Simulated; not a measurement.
**C4H10FGa: single points with varied inputs**

How do the results and run time of C4H10FGa respond when the settings are drawn wide?

Method: the settings change from run to run; program: unnamed code, Gaussian basis.

## (1) The geometry

An earlier PBE0-D4 in a triple-zeta def2 set relaxation fixed the geometry.

16 atoms, charge 0, spin multiplicity 1.

Atoms are counted from 1 here; the program's logs count them from 0.

Bond lengths: C1–C2 1.524 Å, C1–H7 1.092 Å, C1–H8 1.094 Å, C1–H9 1.092 Å, C2–Ga3 1.967 Å, C2–H10 1.096 Å, C2–H11 1.097 Å, Ga3–F4 1.778 Å, Ga3–C5 1.967 Å, C5–C6 1.525 Å, C5–H12 1.095 Å, C5–H13 1.097 Å, C6–H14 1.092 Å, C6–H15 1.094 Å, C6–H16 1.092 Å. Angles: C2–C1–H7 111.6°, C2–C1–H8 111.4°, C2–C1–H9 111.6°, H7–C1–H8 107.8°, H7–C1–H9 106.6°, H8–C1–H9 107.5°, C1–C2–Ga3 114.5°, C1–C2–H10 111.2°, C1–C2–H11 110.8°, Ga3–C2–H10 107.9°, Ga3–C2–H11 106.8°, H10–C2–H11 105.1°, C2–Ga3–F4 112.4°, C2–Ga3–C5 135.2°, F4–Ga3–C5 112.4°, Ga3–C5–C6 114.5°, Ga3–C5–H12 107.9°, Ga3–C5–H13 106.8° and more.

As a file:

```
atom    x (Å)    y (Å)    z (Å)
  C1  -1.3004   2.1404  -1.5671
  C2  -1.5382   1.0370  -0.5424
 Ga3   0.0715   0.0200  -0.0502
  F4   1.4664   0.4194  -1.0786
  C5   0.5061  -1.3326   1.3096
  C6   1.8767  -1.9793   1.1427
  H7  -0.8640   1.7474  -2.4873
  H8  -2.2327   2.6489  -1.8302
  H9  -0.6081   2.8968  -1.1912
 H10  -1.9769   1.4389   0.3775
 H11  -2.2708   0.3112  -0.9150
 H12  -0.2901  -2.0850   1.3031
 H13   0.4251  -0.8391   2.2854
 H14   2.6755  -1.2354   1.1485
 H15   2.0809  -2.6952   1.9444
 H16   1.9562  -2.5158   0.1947
```

## (2) B97/pcseg-2

Set apart from the defaults: charge +1, multiplicity 2, restricted open-shell orbitals, a point charge of -1.00 e beside it.

Input file in.yaml:

```yaml
crystal:
  periodic: [false, false, false]
  atoms:
    - {symbol: C, position_ang: [-1.300378, 2.140426, -1.567080]}
    - {symbol: C, position_ang: [-1.538207, 1.036985, -0.542410]}
    - {symbol: Ga, position_ang: [0.071459, 0.019951, -0.050193]}
    - {symbol: F, position_ang: [1.466388, 0.419384, -1.078627]}
    - {symbol: C, position_ang: [0.506113, -1.332627, 1.309602]}
    - {symbol: C, position_ang: [1.876660, -1.979295, 1.142670]}
    - {symbol: H, position_ang: [-0.864041, 1.747353, -2.487264]}
    - {symbol: H, position_ang: [-2.232698, 2.648919, -1.830154]}
    - {symbol: H, position_ang: [-0.608057, 2.896828, -1.191250]}
    - {symbol: H, position_ang: [-1.976867, 1.438891, 0.377472]}
    - {symbol: H, position_ang: [-2.270834, 0.311165, -0.914984]}
    - {symbol: H, position_ang: [-0.290109, -2.085018, 1.303081]}
    - {symbol: H, position_ang: [0.425054, -0.839084, 2.285444]}
    - {symbol: H, position_ang: [2.675543, -1.235374, 1.148519]}
    - {symbol: H, position_ang: [2.080856, -2.695160, 1.944429]}
    - {symbol: H, position_ang: [1.956222, -2.515841, 0.194744]}
basis:
  gaussian: {orbitals: pcseg-2, point_charges: [{charge: -1.00, position_ang: [6.007, 0.636, -0.069]}]}
total_charge: 1
magnetization: {spin_polarized: false, initial_magnetization: 1}
hamiltonian: {xc: {name: B97}}
```

On the command line:

```
$ dft run in.yaml --threads 4 --pin off --events-out ev --progress --plain --max-ram 11315MiB
```

Log:

```text
Functional definition: B97
  name "B97"
  cite "Becke, J. Chem. Phys. 107, 8554 (1997) doi:10.1063/1.475007"
  parameter cx = 0.1943
  parameter cx0 = 0.8094
  parameter cx1 = 0.5073
  parameter cx2 = 0.7481
  parameter css0 = 0.1737
  parameter css1 = 2.3487
  parameter css2 = -2.4868
  parameter cos0 = 0.9454
  parameter cos1 = 0.7471
  parameter cos2 = -4.5961
  exchange = spin_sum(e_x_unif_s*poly(b97_u_x, cx0, cx1, cx2)) + cx*exact_x
  correlation = spin_sum(e_c_pw_same_spin*poly(b97_u_same, css0, css1, css2))
      + integral(e_c_pw_opposite_spin*poly(b97_u_opposite, cos0, cos1, cos2))
1712 factors; their error is unknown
mean field evaluation 1: about -59375.0390 eV, gradient 1.1e2 eV
mean field evaluation 2: about -59307.1176 eV, gradient 2.0e2 eV
mean field evaluation 4: about -59399.2580 eV, gradient 1.1e1 eV
mean field evaluation 8: about -59399.6076 eV, gradient 3.0e-1 eV
mean field evaluation 16: about -59399.7996 eV, gradient 7.0e-3 eV
mean field evaluation 32: about -59324.9450 eV, gradient 1.3e2 eV
mean field -59399.79957423 eV, -2182.9023717227 hartree, gradient 6.4e-5 eV, S^2 0.750000; 0 other end points of the search recorded, 0 dependent functions left out
reference -59399.79961357 eV, -2182.9023731683 hartree; 37, 36 occupied and 296, 297 virtual orbitals, 1712 factors
Total energy: -59399.79961357 eV, -2182.9023731683 hartree
```

Run time: 27 s. Hardware: 4 threads of Arm Neoverse V2, shared host; peak memory 1.2 GiB.

## (3) wB97X/cc-pVTZ

Set apart from the defaults: unrestricted orbitals, atoms shaken by 0.08 Å.

Input file in.yaml:

```yaml
crystal:
  periodic: [false, false, false]
  atoms:
    - {symbol: C, position_ang: [-1.326261, 2.259512, -1.539375]}
    - {symbol: C, position_ang: [-1.637826, 1.115579, -0.569641]}
    - {symbol: Ga, position_ang: [0.078551, 0.016882, -0.088072]}
    - {symbol: F, position_ang: [1.397510, 0.346686, -0.987454]}
    - {symbol: C, position_ang: [0.675866, -1.471289, 1.175630]}
    - {symbol: C, position_ang: [1.939329, -1.921614, 1.084059]}
    - {symbol: H, position_ang: [-0.961359, 1.664841, -2.480950]}
    - {symbol: H, position_ang: [-2.197281, 2.684161, -1.881694]}
    - {symbol: H, position_ang: [-0.714258, 2.697522, -1.187513]}
    - {symbol: H, position_ang: [-2.075874, 1.502143, 0.525382]}
    - {symbol: H, position_ang: [-2.249701, 0.266362, -0.985110]}
    - {symbol: H, position_ang: [-0.357511, -2.047323, 1.250459]}
    - {symbol: H, position_ang: [0.591211, -1.040092, 2.465269]}
    - {symbol: H, position_ang: [2.685922, -1.183398, 1.216344]}
    - {symbol: H, position_ang: [2.086331, -2.613789, 2.073459]}
    - {symbol: H, position_ang: [1.957668, -2.464806, 0.318849]}
basis:
  gaussian: {orbitals: cc-pVTZ}
magnetization: {spin_polarized: true, initial_magnetization: 0}
hamiltonian: {xc: {name: wB97X}}
```

The command is unchanged.

Log (excerpt; [...] marks lines left out):

```text
Functional definition: wB97X
  name "wB97X"
  cite "Chai & Head-Gordon, J. Chem. Phys. 128, 084106 (2008) doi:10.1063/1.2834918"
  cite "Becke, J. Chem. Phys. 107, 8554 (1997) doi:10.1063/1.475007"
[...]
  # The coefficients of nought are those of the uniform gas.
[...]
      + exact_x_lr(omega)
[...]
      + integral(e_c_pw_opposite_spin*poly(b97_u_opposite, 1, cos1, cos2, cos3, cos4))
1787 factors; their error is unknown
474 factors; integrals over basis functions are off by at most 8.0e-6 eV
[...]
mean field -59404.93469009 eV, -2183.0910837497 hartree, gradient 4.4e-5 eV, S^2 0.000000; 0 other end points of the search recorded, 0 dependent functions left out
reference -59404.93464661 eV, -2183.0910821520 hartree; 37, 37 occupied and 296, 296 virtual orbitals, 1787 factors
Total energy: -59404.93464661 eV, -2183.0910821520 hartree
```

Run time: 34 s. Hardware: 4 threads of Arm Neoverse V2, shared host; peak memory 2 GiB.

⟨S²⟩ 0.000.

## (4) B2GP-PLYP/STO-3G

Set apart from the defaults: multiplicity 3, coordinates scaled by 1.12, the search for lower states set to off.

Input file in.yaml:

```yaml
crystal:
  periodic: [false, false, false]
  atoms:
    - {symbol: C, position_ang: [-1.456424, 2.397277, -1.755130]}
    - {symbol: C, position_ang: [-1.722792, 1.161424, -0.607499]}
    - {symbol: Ga, position_ang: [0.080034, 0.022346, -0.056216]}
    - {symbol: F, position_ang: [1.642355, 0.469710, -1.208062]}
    - {symbol: C, position_ang: [0.566846, -1.492543, 1.466755]}
    - {symbol: C, position_ang: [2.101859, -2.216810, 1.279790]}
    - {symbol: H, position_ang: [-0.967726, 1.957035, -2.785736]}
    - {symbol: H, position_ang: [-2.500622, 2.966789, -2.049773]}
    - {symbol: H, position_ang: [-0.681024, 3.244447, -1.334200]}
    - {symbol: H, position_ang: [-2.214091, 1.611558, 0.422769]}
    - {symbol: H, position_ang: [-2.543334, 0.348504, -1.024782]}
    - {symbol: H, position_ang: [-0.324923, -2.335220, 1.459451]}
    - {symbol: H, position_ang: [0.476060, -0.939774, 2.559698]}
    - {symbol: H, position_ang: [2.996608, -1.383619, 1.286342]}
    - {symbol: H, position_ang: [2.330559, -3.018579, 2.177761]}
    - {symbol: H, position_ang: [2.190969, -2.817742, 0.218113]}
basis:
  gaussian: {orbitals: STO-3G}
magnetization: {spin_polarized: true, initial_magnetization: 2}
hamiltonian: {xc: {name: B2GP-PLYP}}
scf: {lower_state_search: off}
output: {forces: true}
```

Launched as before.

Log (excerpt; [...] marks lines left out):

```text
Functional definition: B2GP-PLYP
  name "B2GP-PLYP"
  cite "Karton, Tarnopolsky, Lamère, Schatz & Martin, J. Phys. Chem. A 112, 12868 (2008) doi:10.1021/jp801805p"
  cite "Becke, Phys. Rev. A 38, 3098 (1988) doi:10.1103/PhysRevA.38.3098"
  cite "Lee, Yang & Parr, Phys. Rev. B 37, 785 (1988) doi:10.1103/PhysRevB.37.785"
[...]
667 factors; integrals over basis functions are off by at most 8.7e-5 eV
[...]
mean field -58666.51546115 eV, -2155.9546776049 hartree, gradient 1.8e-6 eV, S^2 2.025541; 0 other end points of the search recorded, 0 dependent functions left out
14 core orbitals not correlated: weight in the atoms' cores, before any rotation towards them, 0.999 or more for the frozen orbitals, at most 0.000 for the correlated occupied ones
reference -58666.51558034 eV, -2155.9546819848 hartree; 24, 22 occupied and 15, 17 virtual orbitals, 667 factors
[...]
Atom 7 at    -2.500622     2.966789    -2.049773 Å, force     3.089477    -1.908336     1.052737 eV/Å
Atom 8 at    -0.681024     3.244447    -1.334200 Å, force    -2.407863    -2.691080    -1.097093 eV/Å
Atom 9 at    -2.214091     1.611558     0.422769 Å, force     1.600542    -1.148454    -3.206982 eV/Å
Atom 10 at    -2.543334     0.348504    -1.024782 Å, force     2.533441     2.600938     1.047186 eV/Å
Atom 11 at    -0.324923    -2.335220     1.459451 Å, force     2.879662     2.421057    -0.108575 eV/Å
Atom 12 at     0.476060    -0.939774     2.559698 Å, force     0.531065    -1.727966    -3.318756 eV/Å
Atom 13 at     2.996608    -1.383619     1.286342 Å, force    -2.883047    -2.422322     0.068396 eV/Å
Atom 14 at     2.330559    -3.018579     2.177761 Å, force    -0.918756     2.526888    -2.657869 eV/Å
Atom 15 at     2.190969    -2.817742     0.218113 Å, force    -0.488717     1.866915     3.244256 eV/Å
Dipole moment:    -0.231410    -0.066015     0.170832 e Å
Checks for a lower state left out: starts, cluster_reference, orbital_swaps, neighbouring_geometries, increment
```

Run time: 16 s. Hardware: 4 threads of Arm Neoverse V2, shared host.

Largest force 3.781 eV/Å, dipole 1.42 D, ⟨S²⟩ 2.026.

## (5) PBE-QIDH/def2-SVP

This run has unrestricted orbitals, atoms shaken by 0.15 Å, a grid of angular degree 11.

Input file in.yaml:

```yaml
crystal:
  periodic: [false, false, false]
  atoms:
    - {symbol: C, position_ang: [-1.305056, 2.141767, -1.791142]}
    - {symbol: C, position_ang: [-1.670712, 1.173944, -0.538979]}
    - {symbol: Ga, position_ang: [-0.012031, -0.199694, -0.188275]}
    - {symbol: F, position_ang: [1.513340, 0.388546, -1.429245]}
    - {symbol: C, position_ang: [0.679819, -1.658934, 1.204006]}
    - {symbol: C, position_ang: [1.623962, -1.923748, 0.809997]}
    - {symbol: H, position_ang: [-0.963859, 1.541237, -2.525880]}
    - {symbol: H, position_ang: [-2.398826, 3.067416, -1.651656]}
    - {symbol: H, position_ang: [-0.887110, 2.801556, -1.198605]}
    - {symbol: H, position_ang: [-1.859426, 1.898721, 0.091323]}
    - {symbol: H, position_ang: [-2.243041, 0.154654, -1.015685]}
    - {symbol: H, position_ang: [-0.255554, -2.231331, 1.579122]}
    - {symbol: H, position_ang: [-0.013042, -0.829182, 2.548390]}
    - {symbol: H, position_ang: [2.544835, -1.266556, 1.389621]}
    - {symbol: H, position_ang: [1.957809, -2.806402, 1.969583]}
    - {symbol: H, position_ang: [2.034447, -2.724509, 0.304522]}
basis:
  gaussian: {orbitals: def2-SVP, final_grid: {core_spheres: 5, valence_spheres: 4, degree: 11}}
magnetization: {spin_polarized: true, initial_magnetization: 0}
hamiltonian: {xc: {name: PBE-QIDH}}
output: {forces: true}
```

Launched as before.

Log (excerpt; [...] marks lines left out):

```text
Functional definition: PBE-QIDH
  name "PBE-QIDH"
  cite "Brémond, Sancho-García, Pérez-Jiménez & Adamo, J. Chem. Phys. 141, 031101 (2014) doi:10.1063/1.4890314"
  cite "Perdew, Burke & Ernzerhof, Phys. Rev. Lett. 77, 3865 (1996) doi:10.1103/PhysRevLett.77.3865"
[...]
1544 factors; integrals over basis functions are off by at most 1.1e-3 eV
[...]
mean field -59339.65353789 eV, -2180.6920456557 hartree, gradient 9.2e-6 eV, S^2 0.655745; 6 other end points of the search recorded, 0 dependent functions left out
14 core orbitals not correlated: weight in the atoms' cores, before any rotation towards them, 1.000 or more for the frozen orbitals, at most 0.000 for the correlated occupied ones
reference -59339.65354497 eV, -2180.6920459160 hartree; 23, 23 occupied and 115, 115 virtual orbitals, 1544 factors
second order -30.96128088 eV of doubles, -0.00000000 eV of singles
[...]
Atom 6 at    -0.963859     1.541237    -2.525880 Å, force     1.327642    -0.647346    -3.726578 eV/Å
Atom 7 at    -2.398826     3.067416    -1.651656 Å, force     2.467323    -3.304894    -2.107460 eV/Å
Atom 8 at    -0.887110     2.801556    -1.198605 Å, force     4.719796     3.693595     1.597638 eV/Å
Atom 9 at    -1.859426     1.898721     0.091323 Å, force    -2.417984     2.536512     5.059211 eV/Å
Atom 10 at    -2.243041     0.154654    -1.015685 Å, force    -0.016984     3.492026     2.179003 eV/Å
Atom 11 at    -0.255554    -2.231331     1.579122 Å, force     1.674187     0.058878    -1.699855 eV/Å
Atom 12 at    -0.013042    -0.829182     2.548390 Å, force     2.278007    -0.797586    -2.204029 eV/Å
Atom 13 at     2.544835    -1.266556     1.389621 Å, force    -1.706706    -1.076973    -3.063896 eV/Å
Atom 14 at     1.957809    -2.806402     1.969583 Å, force     0.342109     0.569359    -1.568571 eV/Å
Atom 15 at     2.034447    -2.724509     0.304522 Å, force     0.611559    -1.473057    -2.268886 eV/Å
Dipole moment:    -0.396867    -0.431483     0.394427 e Å
```

It took 31 s on 4 threads of Arm Neoverse V2, shared host; peak memory 0.93 GiB.

Largest force 50.332 eV/Å, dipole 3.39 D, ⟨S²⟩ 0.656. The spin excess of 0.66 shows a contaminated determinant.

## (6) SVWN5/def2-TZVPD

Input file in.yaml:

```yaml
crystal:
  periodic: [false, false, false]
  atoms:
    - {symbol: C, position_ang: [-1.300378, 2.140426, -1.567080]}
    - {symbol: C, position_ang: [-1.538207, 1.036985, -0.542410]}
    - {symbol: Ga, position_ang: [0.071459, 0.019951, -0.050193]}
    - {symbol: F, position_ang: [1.466388, 0.419384, -1.078627]}
    - {symbol: C, position_ang: [0.506113, -1.332627, 1.309602]}
    - {symbol: C, position_ang: [1.876660, -1.979295, 1.142670]}
    - {symbol: H, position_ang: [-0.864041, 1.747353, -2.487264]}
    - {symbol: H, position_ang: [-2.232698, 2.648919, -1.830154]}
    - {symbol: H, position_ang: [-0.608057, 2.896828, -1.191250]}
    - {symbol: H, position_ang: [-1.976867, 1.438891, 0.377472]}
    - {symbol: H, position_ang: [-2.270834, 0.311165, -0.914984]}
    - {symbol: H, position_ang: [-0.290109, -2.085018, 1.303081]}
    - {symbol: H, position_ang: [0.425054, -0.839084, 2.285444]}
    - {symbol: H, position_ang: [2.675543, -1.235374, 1.148519]}
    - {symbol: H, position_ang: [2.080856, -2.695160, 1.944429]}
    - {symbol: H, position_ang: [1.956222, -2.515841, 0.194744]}
basis:
  gaussian: {orbitals: def2-TZVPD}
hamiltonian: {xc: {name: SVWN5}}
output: {forces: true}
```

The command is unchanged.

Log (excerpt; [...] marks lines left out):

```text
Functional definition: SVWN5
  name "SVWN5"
  cite "Dirac, Proc. Camb. Phil. Soc. 26, 376 (1930) doi:10.1017/S0305004100016108"
  cite "Slater, Phys. Rev. 81, 385 (1951) doi:10.1103/PhysRev.81.385"
  cite "Vosko, Wilk & Nusair, Can. J. Phys. 58, 1200 (1980) doi:10.1139/p80-159"
[...]
1779 factors; their error is unknown
[...]
mean field -59270.17488794 eV, -2178.1387523642 hartree, gradient 3.5e-5 eV, S^2 0.000000; 0 other end points of the search recorded, 0 dependent functions left out
[...]
reference -59270.17494886 eV, -2178.1387546031 hartree; 37, 37 occupied and 295, 295 virtual orbitals, 1779 factors
Total energy: -59270.17494886 eV, -2178.1387546031 hartree
Atom 0 at    -1.300378     2.140426    -1.567080 Å, force    -0.047960    -0.430867     0.397820 eV/Å
Atom 1 at    -1.538207     1.036985    -0.542410 Å, force     0.532187     0.192802    -0.305193 eV/Å
[...]
Atom 6 at    -0.864041     1.747353    -2.487264 Å, force     0.134041    -0.108958    -0.249438 eV/Å
Atom 7 at    -2.232698     2.648919    -1.830154 Å, force    -0.249497     0.127323    -0.064222 eV/Å
Atom 8 at    -0.608057     2.896828    -1.191250 Å, force     0.192226     0.197845     0.094392 eV/Å
Atom 9 at    -1.976867     1.438891     0.377472 Å, force    -0.078082     0.076034     0.264564 eV/Å
Atom 10 at    -2.270834     0.311165    -0.914984 Å, force    -0.157638    -0.222410    -0.081423 eV/Å
Atom 11 at    -0.290109    -2.085018     1.303081 Å, force    -0.231398    -0.164106    -0.035026 eV/Å
Atom 12 at     0.425054    -0.839084     2.285444 Å, force    -0.039530     0.166331     0.226901 eV/Å
Atom 13 at     2.675543    -1.235374     1.148519 Å, force     0.218910     0.208999    -0.012126 eV/Å
Atom 14 at     2.080856    -2.695160     1.944429 Å, force     0.046075    -0.185291     0.214916 eV/Å
Atom 15 at     1.956222    -2.515841     0.194744 Å, force     0.026812    -0.135068    -0.255807 eV/Å
Dipole moment:    -0.449662    -0.128779     0.331495 e Å
```

It took 3.9 s on 4 threads of Arm Neoverse V2, shared host.

Largest force 0.644 eV/Å, dipole 2.75 D.

## (7) BLYP/def2-SVPD

Options: density fitting with def2-universal-jkfit.

in.yaml: that of step 6 with these lines changed.

```diff
@@ -20,4 +20,3 @@
 basis:
-  gaussian: {orbitals: def2-TZVPD}
-hamiltonian: {xc: {name: SVWN5}}
-output: {forces: true}
+  gaussian: {orbitals: def2-SVPD, fitting: {mean_field: def2-universal-jkfit}}
+hamiltonian: {xc: {name: BLYP}}
```

Same command.

Log:

```text
Functional definition: BLYP
  name "BLYP"
  cite "Becke, Phys. Rev. A 38, 3098 (1988) doi:10.1103/PhysRevA.38.3098"
  cite "Lee, Yang & Parr, Phys. Rev. B 37, 785 (1988) doi:10.1103/PhysRevB.37.785"
  parameter beta = 0.0042
  parameter a = 0.04918
  parameter b = 0.132
  parameter c = 0.2533
  parameter d = 0.349
  exchange = b88_x(beta = beta)
  correlation = lyp_c(a = a, b = b, c = c, d = d)
823 factors; integrals over basis functions are off by at most 2.4e-1 eV
mean field evaluation 1: about -59370.1938 eV, gradient 1.1e2 eV
mean field evaluation 2: about -59301.9067 eV, gradient 2.0e2 eV
mean field evaluation 4: about -59394.1510 eV, gradient 2.1e1 eV
mean field evaluation 8: about -59394.8934 eV, gradient 3.7e-1 eV
mean field evaluation 16: about -59394.8936 eV, gradient 9.2e-5 eV
mean field -59394.89361679 eV, -2182.7220811121 hartree, gradient 1.5e-5 eV, S^2 0.000000; 0 other end points of the search recorded, 0 dependent functions left out
reference -59394.89408284 eV, -2182.7220982393 hartree; 37, 37 occupied and 184, 184 virtual orbitals, 823 factors
Total energy: -59394.89408284 eV, -2182.7220982393 hartree
```

It took 3.3 s on 4 threads of Arm Neoverse V2, shared host.

## (8) r2SCANh/6-31G

Set apart from the defaults: atoms shaken by 0.03 Å, D4 dispersion.

Input file in.yaml:

```yaml
crystal:
  periodic: [false, false, false]
  atoms:
    - {symbol: C, position_ang: [-1.301025, 2.153537, -1.535551]}
    - {symbol: C, position_ang: [-1.503801, 1.009761, -0.586408]}
    - {symbol: Ga, position_ang: [0.070987, 0.025980, -0.025416]}
    - {symbol: F, position_ang: [1.501159, 0.394791, -1.067623]}
    - {symbol: C, position_ang: [0.520692, -1.293482, 1.329157]}
    - {symbol: C, position_ang: [1.909664, -1.997504, 1.114660]}
    - {symbol: H, position_ang: [-0.904830, 1.712142, -2.474953]}
    - {symbol: H, position_ang: [-2.236714, 2.609939, -1.835055]}
    - {symbol: H, position_ang: [-0.536196, 2.918645, -1.206426]}
    - {symbol: H, position_ang: [-1.995434, 1.418261, 0.360071]}
    - {symbol: H, position_ang: [-2.236160, 0.307724, -0.881557]}
    - {symbol: H, position_ang: [-0.280342, -2.107642, 1.295136]}
    - {symbol: H, position_ang: [0.497359, -0.854728, 2.321499]}
    - {symbol: H, position_ang: [2.714785, -1.234661, 1.138854]}
    - {symbol: H, position_ang: [2.107418, -2.703987, 1.911161]}
    - {symbol: H, position_ang: [2.016913, -2.545454, 0.167553]}
basis:
  gaussian: {orbitals: 6-31G}
hamiltonian: {xc: {name: r2SCANh}, dispersion: d4}
output: {forces: true}
```

The command is unchanged.

Log (excerpt; [...] marks lines left out):

```text
Functional definition: r2SCANh
  name "r2SCANh"
  cite "Bursch, Neugebauer, Ehlert & Grimme, J. Chem. Phys. 156, 134105 (2022) doi:10.1063/5.0086040"
  cite "Furness, Kaplan, Ning, Perdew & Sun, J. Phys. Chem. Lett. 11, 8208 (2020) doi:10.1021/acs.jpclett.0c02405"
  cite "Furness, Kaplan, Ning, Perdew & Sun, J. Phys. Chem. Lett. 11, 9248 (2020) doi:10.1021/acs.jpclett.0c03077"
  parent r2scan
[...]
1158 factors; integrals over basis functions are off by at most 2.0e-4 eV
[...]
mean field -59392.07913982 eV, -2182.6186509911 hartree, gradient 2.4e-5 eV, S^2 0.000000; 0 other end points of the search recorded, 0 dependent functions left out
[...]
reference -59392.07915627 eV, -2182.6186515958 hartree; 37, 37 occupied and 57, 57 virtual orbitals, 1158 factors
Total energy: -59392.16367660 eV, -2182.6217576606 hartree
[...]
Atom 6 at    -0.904830     1.712142    -2.474953 Å, force     0.081770     0.474400     0.198271 eV/Å
Atom 7 at    -2.236714     2.609939    -1.835055 Å, force    -0.296290     0.520400     0.235160 eV/Å
Atom 8 at    -0.536196     2.918645    -1.206426 Å, force    -1.017421    -0.755237    -0.171497 eV/Å
Atom 9 at    -1.995434     1.418261     0.360071 Å, force     0.683458    -0.400253    -0.622460 eV/Å
Atom 10 at    -2.236160     0.307724    -0.881557 Å, force    -0.976409    -0.994819    -0.996761 eV/Å
Atom 11 at    -0.280342    -2.107642     1.295136 Å, force     0.706064     0.995116     0.194685 eV/Å
Atom 12 at     0.497359    -0.854728     2.321499 Å, force    -0.120740     0.142922     0.349474 eV/Å
Atom 13 at     2.714785    -1.234661     1.138854 Å, force    -0.287506    -0.382810    -0.064781 eV/Å
Atom 14 at     2.107418    -2.703987     1.911161 Å, force     0.000633    -0.266363     0.373992 eV/Å
Atom 15 at     2.016913    -2.545454     0.167553 Å, force    -0.315659     0.265610     0.069615 eV/Å
Dipole moment:    -0.518736    -0.149784     0.372162 e Å
```

Wall time 4.2 s (4 threads of Arm Neoverse V2, shared host).

Largest force 3.186 eV/Å, dipole 3.15 D.

(Part 1 of 2 ends here.)
